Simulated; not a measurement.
# N on Ag (111)

Aim: for Ag, find where and how strongly N adsorbs.

Computed with an electronic-structure code (DFT PBEsol, scalar-relativistic, plane waves, PAW, unless a step's input says otherwise).

4 further runs of the same task are left out: 1 that didn't finish, 3 set aside as unsound or not needed. Runs told in other sessions of the task aren't counted.

### 1 The starting structure

It takes space group P3m1 (No. 156, trigonal). The conventional cell has a = 2.867 Å, b = 2.867 Å, c = 24.022 Å, α = 90.00°, β = 90.00°, γ = 120.00°. Around Ag (site symmetry 3m) lie 9 Ag at 2.87 Å. Ag (site symmetry 3m) has 12 Ag at 2.84 to 2.87 Å in its first shell of neighbours. Around Ag (site symmetry 3m) lie 9 Ag at 2.85 to 2.87 Å.

As a file:

```xyz
4
Lattice="2.8669 0.0000 0.0000 -1.4335 2.4828 0.0000 0.0000 0.0000 24.0225" Properties=species:S:1:pos:R:3 pbc="T T T"
Ag    1.4335    0.8276    8.5000
Ag    0.0000    1.6552   10.8408
Ag    0.0000    0.0000   13.1457
Ag    1.4335    0.8276   15.4629
```

Miller indices refer to the conventional cell of the relaxed bulk, Fm-3m (No. 225): a = 4.054 Å, b = 4.054 Å, c = 4.054 Å, α = 90.00°, β = 90.00°, γ = 90.00°.

It is a (111) slab, 7.0 Å thick as cut, with 17 Å of vacuum; its outer planes are Ag (top) and Ag (bottom). An earlier relaxation, lower half held, gave -30088.0958 eV, work function 4.61 eV.

### 2 Start: N, top (Ag)

File input.yaml:

```yaml
crystal:
  lattice:
    - [2.866903682, 0.0, 0.0]
    - [-1.433451841, 2.4828114189, 0.0]
    - [0.0, 0.0, 26.0224511627]
  atoms:
    - { symbol: Ag, position: [0.6666666667, 0.3333333333, 0.3266410203] }
    - { symbol: Ag, position: [0.3333333333, 0.6666666667, 0.4165947699] }
    - { symbol: Ag, position: [0.0, 0.0, 0.5051670358] }
    - { symbol: Ag, position: [0.6666666667, 0.3333333333, 0.5942154382] }
    - { symbol: "N", position: [0.6666666667, 0.3333333333, 0.6772206857] }
basis:
  ecutwfc: 420
kpoints:
  mp_grid: { grid: [12, 12, 1] }
hamiltonian:
  xc: pbesol
scf:
  occupations: { method: gaussian, width: 0.1 }
output:
  forces: true
  eigenvalues: true
  write_density: true
  write_potential: true
  elf: true
  volumetric_format: npy
relax:
  adjacent_minimum: "off"
  f_tol: 0.03
  max_steps: 70
  constraints: [{ sites: [0, 1] }]
efield:
  axis: 3
  dipole_correction: true
  ramp_width: 0.04
```

Run with:

```bash
$ dft run input.yaml --threads 2 --pin off --max-ram 5120MiB --backend cpu --events-out ev --progress --plain --runs-dir out
```

The program printed (excerpt; [...] marks lines left out):

```text
Warning: RAYON_NUM_THREADS=2 ignored (pool sized by the plan → 2); use --threads N
[...]
Pseudopotentials: kind: paw
Pseudopotential: Ag, paw, valence charge 19, recommended cutoff 420 eV (normal), Ag.paw
Pseudopotential: N, paw, valence charge 5, recommended cutoff 420 eV (normal), N.paw
Functional definition: PBEsol
[...]
Crystal: 5 atoms, lattice volume = 185.227 Å³
Basis set: ecut = 420 eV, 3639 PW (Γ), exchange–correlation on 40×40×360 points (8 copies of the dense FFT grid, shifted against one another)
Bands: 49, of which v1, the nominal top of the filled ones, is band 41 counted from 1 (40 counted from 0)
Symmetry: 6 space group operations
Space group: P3m1 (ITA 156), of the structure as read, at distance tolerance 5.7e-5 Å
k-points: 19 of 144 (time reversal used)
[...]
SCF iter   1: F=—  HF=-30461.683042 eV  |F-HF|=—  |Δ(HF+E_count)|=         —  Δρ=1.54e-2  dr2=4.74e0  ethr=1.77e-3  p=-0.143 e·Å  D=-1.40e-1 V/Å  ΔV_dip=3.63 eV  dr2_dipole=2.37e0  V_vac-E_F(+/−)=7.74/4.11 eV  ⟨swp⟩=9.4  Hψ=4164  notcnv=0  defer=10
[...]
relax step   1: F+E_penalty+E_count = -30461.55661510 eV  Δ(F+E_penalty+E_count) = +0.000e0 eV  max|allowed force component| = 1.196e0 eV/Å  Δτ_max = 0.0000 Å  (9 SCF iters, dr2 threshold 2.25e-5 eV, accepted)
[...]
relax step   4: F+E_penalty+E_count = -30461.67942286 eV  Δ(F+E_penalty+E_count) = -3.708e-3 eV  max|allowed force component| = 2.842e-2 eV/Å  Δτ_max = 0.0450 Å  (6 SCF iters, dr2 threshold 1.73e-5 eV, accepted)
[...]
relax step   5: F+E_penalty+E_count = -30461.67943043 eV  Δ(F+E_penalty+E_count) = -7.567e-6 eV  max|allowed force component| = 2.821e-2 eV/Å  Δτ_max = 0.0000 Å  (4 SCF iters, accepted)
WARN: The output density's exchange-correlation potential varies sharply where the density is thin. Do not read a vacuum level from v_tot or v_xc, or from such a field of the output density. On a cell that repeats whose density bears no net charge and no dipole along the vacuum's axis use [...]
SCF converged after 4 iterations
Free energy (F): -30461.679430 eV
[...]
E sigma→0 (E₀):  -30461.670446 eV
Entropy (-TS):   -0.017968 eV (-3.594 meV/atom)
Fermi energy:    2.884342 eV
Dipole field:    D = -0.127961 V/Å  (p = -0.130985 e·Å, saw-weighted, corrected)
Work function:   Φ+ = 7.8548 eV   Φ− = 4.5249 eV
Levels:          The Fermi level and band energies are counted from a zero that moves with the ramp; work functions are not
[...]
--- Forces (eV/Å), atoms counted from 1 ---
  atom   1  Ag     0.00000000    -0.00000000     0.11225140
  atom   2  Ag    -0.00000000     0.00000000    -0.08653826
  atom   3  Ag     0.00000000    -0.00000000    -0.02820910
  atom   4  Ag     0.00000000     0.00000000     0.01097019
  atom   5  N      0.00000000     0.00000000    -0.00842059
[...]
--- Band table (eV; the first three rows and the last of 19) ---
[...]
--- Relaxed structure (5 steps of the walk, 5 accepted, 0 SCFs on fresh bases) ---
  F+E_penalty+E_count = -30461.67943043 eV   max|allowed force component| = 2.821e-2 eV/Å
  atoms:
    - { symbol: Ag, position: [0.6666666666666666, 0.3333333333333333, 0.32664102030000003] }
    - { symbol: Ag, position: [0.3333333333333333, 0.6666666666666667, 0.41659476990000005] }
    - { symbol: Ag, position: [-3.626660590821456e-17, -1.4802973661453342e-17, 0.50580368886666] }
    - { symbol: Ag, position: [0.6666666666666666, 0.3333333333333333, 0.5956623292969925] }
    - { symbol: N, position: [0.6666666666666666, 0.3333333333333333, 0.6718613598047037] }
```

It took 45 s on 2 threads of Arm Neoverse V1, shared host; peak memory 0.48 GiB.

The steps of the relaxation:

```
step  E - E(step 1) (eV/cell)  largest force component (eV/Å)
   1                   0.0000                          1.1964
   2                  -0.1018                          0.5930
   3                  -0.1191                          0.2791
   4                  -0.1228                          0.0284
   5                  -0.1228                          0.0282
```

Step 1 is the start.

The cell repeats along c, and a dipole correction in the vacuum removes the field between the copies.

Atoms 1, 2 (counted from 1; the input counts from 0) are held at their places.

Read from this run: work function 7.85 eV (top face), 4.52 eV (bottom face); dipole along +c -0.131 e·Å per cell.

Density in a lattice plane of the grid's cell (edges 2.87 and 26.02 Å, at 0.333 of the third edge), which holds Ag and N.

Ten even steps from '0' (0.00 e/Å³) to '9' (19.52 e/Å³):
```
000000
000000
000000
000000
000000
000000
000000
000494
000000
000000
000000
000000
000121
000020
000000
000000
000000
000000
000000
000000
```
Columns run along the first of these edges and rows up along the second, over one cell in 6 and 20 even steps from the bottom left corner. Atoms in the plane (fractional): Ag at (0.67, 0.33), Ag at (0.67, 0.60), N at (0.67, 0.67).

ELF in the same plane.

Ten even steps from ' ' (0.00) to '@' (0.91):
```
            
            
            
            
            
==  ==@@@@@@
--  --%%@@%%
--..--**@@**
............
--==--..::..
............
::--::..::..
::..::==**==
::..::==++==
            
            
            
            
            
            
```
Columns run along the first of these edges and rows up along the second, over one cell in 6 and 20 even steps from the bottom left corner. Atoms in the plane (fractional): Ag at (0.67, 0.33), Ag at (0.67, 0.60), N at (0.67, 0.67).

Both are smooth fields of the valence electrons: close to the nuclei they are not physical.

Maxima of ELF outside the ion cores: 0.91 beside N, off the lines to its neighbours, 0.6 Å from N; 0.86 in the shell around N, 0.6 Å from N.

### 3 Changed: occupations.method cold, occupations.width 0.2

File input.yaml:

```yaml
crystal:
  lattice:
    - [2.866903682, 0.0, 0.0]
    - [-1.433451841, 2.4828114189, 0.0]
    - [0.0, 0.0, 26.0224511627]
  atoms:
    - { symbol: Ag, position: [0.6666666667, 0.3333333333, 0.3266410203] }
    - { symbol: Ag, position: [0.3333333333, 0.6666666667, 0.4165947699] }
    - { symbol: Ag, position: [0.0, 0.0, 0.5058036889] }
    - { symbol: Ag, position: [0.6666666667, 0.3333333333, 0.5956623293] }
    - { symbol: "N", position: [0.6666666667, 0.3333333333, 0.6718613598] }
basis:
  ecutwfc: 420
kpoints:
  mp_grid: { grid: [12, 12, 1] }
hamiltonian:
  xc: pbesol
scf:
  occupations: { method: cold, width: 0.2 }
output:
  forces: true
  eigenvalues: true
efield:
  axis: 3
  dipole_correction: true
  ramp_width: 0.04
```

Run with:

```bash
$ dft run input.yaml --threads 2 --pin off --max-ram 5120MiB --backend cpu --events-out ev --progress --plain --runs-dir out
```

The program printed (excerpt; [...] marks lines left out):

```text
Warning: RAYON_NUM_THREADS=2 ignored (pool sized by the plan → 2); use --threads N
[...]
Pseudopotentials: kind: paw
Pseudopotential: Ag, paw, valence charge 19, recommended cutoff 420 eV (normal), Ag.paw
Pseudopotential: N, paw, valence charge 5, recommended cutoff 420 eV (normal), N.paw
Functional definition: PBEsol
[...]
Crystal: 5 atoms, lattice volume = 185.227 Å³
Basis set: ecut = 420 eV, 3639 PW (Γ), exchange–correlation on 40×40×360 points (8 copies of the dense FFT grid, shifted against one another)
Bands: 49, of which v1, the nominal top of the filled ones, is band 41 counted from 1 (40 counted from 0)
Symmetry: 6 space group operations
Space group: P3m1 (ITA 156), of the structure as read, at distance tolerance 5.7e-5 Å
k-points: 19 of 144 (time reversal used)
[...]
SCF converged after 13 iterations
Stability not checked: this state was not tested for a lower state beside it, because cold or Methfessel-Paxton smearing, or corrected tetrahedra, fill the levels in a way that the test cannot read (fill_not_monotonic; see scf.lower_state_search)
Free energy (F): -30461.670329 eV
[...]
E sigma→0 (E₀):  -30461.666425 eV
Entropy (-TS):   -0.011713 eV (-2.343 meV/atom)
Fermi energy:    2.902992 eV
Dipole field:    D = -0.127729 V/Å  (p = -0.130747 e·Å, saw-weighted, corrected)
Work function:   Φ+ = 7.8455 eV   Φ− = 4.5217 eV
Levels:          The Fermi level and band energies are counted from a zero that moves with the ramp; work functions are not
[...]
--- Forces (eV/Å), atoms counted from 1 ---
  atom   1  Ag     0.00000000    -0.00000000     0.11123741
  atom   2  Ag    -0.00000000     0.00000000    -0.08891173
  atom   3  Ag     0.00000000    -0.00000000    -0.02768722
  atom   4  Ag     0.00000000     0.00000000     0.01060816
  atom   5  N     -0.00000000     0.00000000    -0.00524460
[...]
--- Band table (eV; the first three rows and the last of 19) ---
[...]
```

Wall time 8.5 s (2 threads of Arm Neoverse V1, shared host); peak memory 0.44 GiB.

```
    run     ending        energy change  gap (eV)  force (eV/Å)  cycles   time
 step 2  converged                    0      0.00          0.11       -   45 s
variant  converged  +0.8 meV/atom (σ→0)      0.00          0.11      13  8.5 s
```

Changing the smearing moves the energy by +0.8 meV/atom (σ→0 values).

(Part 1 of 2 ends here.)
